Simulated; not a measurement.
# GeH (doublet): one geometry, many settings at distance Ge1–H2 = 3.483 Å

Aim: run GeH (doublet) at one geometry under a spread of methods and options, and see what each costs and gives.

Program: an electronic-structure code, Gaussian basis. Level of theory: the settings change from run to run. These are calculated values, not measurements.

19 further runs of the same task are left out: 13 that didn't finish, 6 set aside as unsound or not needed.

### 1 The system

The geometry derives from a PBE0/def2-TZVP stationary point (not a proven minimum). One bond is set to the value named and the two fragments are kept rigid. No spin-orbit coupling is included. The filled d shell of Ge may be among the frozen orbitals whatever the setting's name suggests; the logs give the count.

2 atoms, charge 0, spin multiplicity 2.

Atoms are counted from 1 here; the program's logs count them from 0.

No contacts short enough for the rule that draws bonds.

Geometry (Å):

```xyz
2
charge 0, multiplicity 2
Ge    0.0000    0.0000    0.0000
H     0.0000    0.0000    3.4830
```

### 2 CCSDT(Q)/B/def2-SVP

The input, in.yaml:

```yaml
crystal:
  periodic: [false, false, false]
  atoms:
    - {symbol: Ge, position_ang: [0.000000, 0.000000, 0.000000]}
    - {symbol: H, position_ang: [0.000000, 0.000000, 3.483000]}
basis:
  gaussian: {orbitals: def2-SVP}
magnetization: {spin_polarized: false, initial_magnetization: 1}
hamiltonian: {xc: {name: B3LYP}}
correlation: {method: ccsdt_q_b, electrons: outside_noble_gas}
accuracy: high
```

Started as:

```bash
$ dft run in.yaml --threads 1 --pin off --events-out ev --progress --plain --max-ram 2393MiB
```

Standard output, shortened:

```text
Functional definition: B3LYP
  name "B3LYP"
  cite "Stephens, Devlin, Chabalowski & Frisch, J. Phys. Chem. 98, 11623 (1994) doi:10.1021/j100096a001"
  cite "Becke, Phys. Rev. A 38, 3098 (1988) doi:10.1103/PhysRevA.38.3098"
  cite "Lee, Yang & Parr, Phys. Rev. B 37, 785 (1988) doi:10.1103/PhysRevB.37.785"
  cite "Vosko, Wilk & Nusair, Can. J. Phys. 58, 1200 (1980) doi:10.1139/p80-159"
[...]
550 factors; integrals over basis functions are off by at most 4.0e-9 eV
[...]
mean field -56523.11386623 eV, -2077.1861218413 hartree, gradient 1.4e-8 eV, S^2 0.750000; 9 other end points of the search recorded, 0 dependent functions left out
[...]
unrestricted determinant -56478.81950035 eV, -2075.5583339191 hartree, S^2 1.7266
14 core orbitals not correlated: weight in the atoms' cores, before any rotation towards them, 1.000 or more for the frozen orbitals, at most 0.000 for the correlated occupied ones
reference -56475.84704915 eV, -2075.4490983522 hartree; 3, 2 occupied and 20, 21 virtual orbitals, 550 factors
second order -2.67814709 eV of doubles, -0.28321962 eV of singles
cycle   1  -2.86654261 eV  change   -7.5e-1 eV  update   1.2e-1
[...]
cycle  45  -4.45867955 eV  change   3.6e-10 eV  update  2.9e-10
perturbative correction -0.01244648 eV, -0.0004573996 hartree
WARN: these amplitudes may be one of several solutions (largest doubles amplitude 0.62, level shift 4.76 eV)
Total energy: -56480.31817518 eV, -2075.6134092031 hartree
```

Wall time 13 s (1 thread of Arm Neoverse V2, shared host).

From the report: correlation -4.4711 eV; T1 0.114; largest double amplitude 0.62. The orbitals are Kohn-Sham ones, so correlation energy and T1 don't compare with those on Hartree-Fock orbitals. The report flags that the cluster equations may have other roots.

### 3 BCCD on UHF/def2-mTZVP

The input, in.yaml:

```yaml
crystal:
  periodic: [false, false, false]
  atoms:
    - {symbol: Ge, position_ang: [0.000000, 0.000000, 0.000000]}
    - {symbol: H, position_ang: [0.000000, 0.000000, 3.483000]}
basis:
  gaussian: {orbitals: def2-mTZVP}
magnetization: {spin_polarized: true, initial_magnetization: 1}
correlation: {method: bccd, electrons: valence}
scf: {lower_state_search: full}
```

Same command.

Standard output, shortened:

```text
Functional definition: HF
  name "HF"
  cite "Fock, Z. Phys. 61, 126 (1930) doi:10.1007/BF01340294"
  parent pbe
[...]
375 factors; integrals over basis functions are off by at most 2.3e-4 eV
[...]
mean field -56485.94489544 eV, -2075.8201873590 hartree, gradient 1.3e-6 eV, S^2 1.724064; 24 other end points of the search recorded, 0 dependent functions left out
determinant -56485.94489544 eV, -2075.8201873590 hartree, with singles and doubles -56490.52263813 eV, -2075.9884162999 hartree
determinant -56485.91082369 eV, -2075.8189352452 hartree, with singles and doubles -56490.47404551 eV, -2075.9866305538 hartree
determinant -56485.55974939 eV, -2075.8060335026 hartree, with singles and doubles -56490.16878617 eV, -2075.9754124802 hartree
determinant -56485.51546777 eV, -2075.8044061832 hartree, with singles and doubles -56490.11984587 eV, -2075.9736139571 hartree
[...]
determinant -56485.91082369 eV, -2075.8189352452 hartree, with singles and doubles -56490.47394938 eV, -2075.9866270212 hartree
determinant -56485.55974939 eV, -2075.8060335026 hartree, with singles and doubles -56490.19385231 eV, -2075.9763336438 hartree
determinant -56485.51546777 eV, -2075.8044061832 hartree, with singles and doubles -56490.12557267 eV, -2075.9738244134 hartree
determinant -56485.43449546 eV, -2075.8014305056 hartree, with singles and doubles -56490.05769446 eV, -2075.9713299350 hartree
9 core orbitals not correlated: weight in the atoms' cores, before any rotation towards them, 1.000 or more for the frozen orbitals, at most 0.000 for the correlated occupied ones
reference -56485.94489544 eV, -2075.8201873590 hartree; 8, 7 occupied and 22, 23 virtual orbitals, 375 factors
second order -4.35720912 eV of doubles, -0.00000000 eV of singles
cycle   1  -4.56840539 eV  change    1.5e-2 eV  update   4.5e-3
[...]
cycle  11  -4.56425483 eV  change   -2.7e-6 eV  update   1.7e-5
Total energy: -56490.50915027 eV, -2075.9879206301 hartree
```

Run time: 10 s. Hardware: 1 thread of Arm Neoverse V2, shared host.

From the report: ⟨S²⟩ of the determinant 1.724 (pure doublet: 0.75); correlation -4.5643 eV; largest double amplitude 0.08. The determinant is far from a pure spin state, so its energy mixes those of several spin states (harmless only where they are near-degenerate, as at dissociation).

### 4 BCCD/aug-cc-pVDZ

The input, in.yaml:

```yaml
crystal:
  periodic: [false, false, false]
  atoms:
    - {symbol: Ge, position_ang: [0.000000, 0.000000, 0.000000]}
    - {symbol: H, position_ang: [0.000000, 0.000000, 3.483000]}
basis:
  gaussian: {orbitals: aug-cc-pVDZ}
magnetization: {spin_polarized: false, initial_magnetization: 1}
hamiltonian: {xc: {name: r2SCAN}}
correlation: {method: bccd, electrons: valence}
```

The command is unchanged.

Standard output, shortened:

```text
Functional definition: r2SCAN
  name "r2SCAN"
  cite "Furness, Kaplan, Ning, Perdew & Sun, J. Phys. Chem. Lett. 11, 8208 (2020) doi:10.1021/acs.jpclett.0c02405"
  cite "Furness, Kaplan, Ning, Perdew & Sun, J. Phys. Chem. Lett. 11, 9248 (2020) doi:10.1021/acs.jpclett.0c03077"
  parent r2scan
[...]
493 factors; integrals over basis functions are off by at most 7.3e-4 eV
[...]
mean field -56527.59394855 eV, -2077.3507618298 hartree, gradient 1.0e-6 eV, S^2 0.750000; 11 other end points of the search recorded, 0 dependent functions left out
[...]
unrestricted determinant -56485.20790577 eV, -2075.7931034881 hartree, S^2 1.7267
9 core orbitals not correlated: weight in the atoms' cores, before any rotation towards them, 1.000 or more for the frozen orbitals, at most 0.000 for the correlated occupied ones
reference -56482.28518028 eV, -2075.6856953072 hartree; 8, 7 occupied and 28, 29 virtual orbitals, 493 factors
second order -3.32915795 eV of doubles, -0.53588721 eV of singles
cycle   1  -3.73294951 eV  change   -6.6e-1 eV  update   1.2e-1
[...]
cycle  53  -4.70260661 eV  change    1.3e-5 eV  update   6.6e-6
WARN: the results are in doubt because among natural orbitals full CI differs from the method by -0.517 eV
Total energy: -56486.98778689 eV, -2075.8585129126 hartree
In doubt: among natural orbitals full CI differs from the method by -0.517 eV
```

Run time: 22 s. Hardware: 1 thread of Arm Neoverse V2, shared host.

From the report: correlation -4.7026 eV; largest double amplitude 0.20. The program marks this result as in doubt; its last lines say why.

### 5 NEVPT4(SD)(9,7)/cc-pVDZ

The input, in.yaml:

```yaml
crystal:
  periodic: [false, false, false]
  atoms:
    - {symbol: Ge, position_ang: [0.000000, 0.000000, 0.000000]}
    - {symbol: H, position_ang: [0.000000, 0.000000, 3.483000]}
basis:
  gaussian: {orbitals: cc-pVDZ}
magnetization: {spin_polarized: false, initial_magnetization: 1}
correlation: {method: fic_nevpt4_sd, electrons: valence, active_space: {window: {electrons: 9, orbitals: 7}}}
```

The command is unchanged.

Standard output, shortened:

```text
Functional definition: HF
  name "HF"
  cite "Fock, Z. Phys. 61, 126 (1930) doi:10.1007/BF01340294"
  parent pbe
[...]
374 factors; integrals over basis functions are off by at most 2.2e-4 eV
[...]
mean field -56483.46506779 eV, -2075.7290553735 hartree, gradient 2.8e-6 eV, S^2 0.750000; 12 other end points of the search recorded, 0 dependent functions left out
reference -56483.46506779 eV, -2075.7290553735 hartree; 17, 16 occupied and 15, 16 virtual orbitals, 374 factors
state -56485.51724843 eV, -2075.8044716210 hartree
state -56485.51724843 eV, -2075.8044716210 hartree; corrected -56487.21887899 eV, -2075.8670053909 hartree
Total energy: -56487.21887899 eV, -2075.8670053909 hartree
```

It took 8.5 s on 1 thread of Arm Neoverse V2, shared host.

From the report: 363 determinants; active occupations 2.00, 2.00, 1.97, 1.31, 1.00, 0.69, 0.03.

### 6 CCSD on UHF/cc-pVDZ

The input, in.yaml:

```yaml
crystal:
  periodic: [false, false, false]
  atoms:
    - {symbol: Ge, position_ang: [0.000000, 0.000000, 0.000000]}
    - {symbol: H, position_ang: [0.000000, 0.000000, 3.483000]}
basis:
  gaussian: {orbitals: cc-pVDZ}
magnetization: {spin_polarized: true, initial_magnetization: 1}
correlation: {method: ccsd, electrons: valence}
scf: {lower_state_search: full}
output: {forces: true}
```

The command is unchanged.

Standard output, shortened:

```text
Functional definition: HF
  name "HF"
  cite "Fock, Z. Phys. 61, 126 (1930) doi:10.1007/BF01340294"
  parent pbe
[...]
374 factors; integrals over basis functions are off by at most 2.2e-4 eV
[...]
mean field -56485.17595080 eV, -2075.7919291647 hartree, gradient 5.3e-8 eV, S^2 1.726312; 26 other end points of the search recorded, 0 dependent functions left out
determinant -56485.17595080 eV, -2075.7919291647 hartree, with singles and doubles -56487.13863454 eV, -2075.8640564617 hartree
determinant -56485.14431590 eV, -2075.7907666035 hartree, with singles and doubles -56487.08864852 eV, -2075.8622195093 hartree
determinant -56484.80295599 eV, -2075.7782218581 hartree, with singles and doubles -56486.79102918 eV, -2075.8512822002 hartree
determinant -56484.76367655 eV, -2075.7767783654 hartree, with singles and doubles -56486.74527728 eV, -2075.8496008490 hartree
[...]
determinant -56484.68154727 eV, -2075.7737601698 hartree, with singles and doubles -56486.68192954 eV, -2075.8472728623 hartree
determinant -56482.72863575 eV, -2075.7019919953 hartree, with singles and doubles -56486.48791715 eV, -2075.8401430384 hartree
9 core orbitals not correlated: weight in the atoms' cores, before any rotation towards them, 1.000 or more for the frozen orbitals, at most 0.000 for the correlated occupied ones
reference -56485.17595080 eV, -2075.7919291647 hartree; 8, 7 occupied and 15, 16 virtual orbitals, 374 factors
second order -1.51476751 eV of doubles, -0.00000000 eV of singles
cycle   1  -1.96924272 eV  change    3.2e-8 eV  update   2.1e-6
[...]
cycle  20  -1.96924135 eV  change   -6.8e-9 eV  update   1.3e-8
[...]
Total energy: -56487.14519215 eV, -2075.8642974495 hartree
Atom 0 at     0.000000     0.000000     0.000000 Å, force    -0.000000    -0.000000     0.166318 eV/Å
Atom 1 at     0.000000     0.000000     3.483000 Å, force    -0.000000    -0.000000    -0.166318 eV/Å
Dipole moment:    -0.000000     0.000000    -0.067817 e Å
```

Run time: 8 s. Hardware: 1 thread of Arm Neoverse V2, shared host.

From the report: ⟨S²⟩ of the determinant 1.726 (pure doublet: 0.75); correlation -1.9692 eV; T1 0.010; largest double amplitude 0.08. The determinant is far from a pure spin state, so its energy mixes those of several spin states (harmless only where they are near-degenerate, as at dissociation).

### 7 The runs in one table

 † marks a result that the program doubts.

```csv
level,correlated,functions,energy (eV),time
CCSDT(Q)/B/def2-SVP (on B3LYP orbitals) †,outside noble gas,37,-56480.3182,13 s
BCCD on UHF/def2-mTZVP,valence,39,-56490.5092,10 s
BCCD/aug-cc-pVDZ (on r2SCAN orbitals) †,valence,45,-56486.9878,22 s
"NEVPT4(SD)(9,7)/cc-pVDZ",valence,32,-56487.2189,8.5 s
CCSD on UHF/cc-pVDZ,valence,32,-56487.1452,8 s
```

### 8 What came out

| quantity | value |
| --- | --- |
| runs | 5 |
| quickest | CCSD on UHF/cc-pVDZ, 8 s |
| slowest | BCCD/aug-cc-pVDZ (on r2SCAN orbitals) †, 22 s |

Total energies in different bases, with other cores or another treatment of relativity can't be set against each other. BCCD/aug-cc-pVDZ (on r2SCAN orbitals) † took 3 times as long as CCSD on UHF/cc-pVDZ; the jobs differ in more than the method.
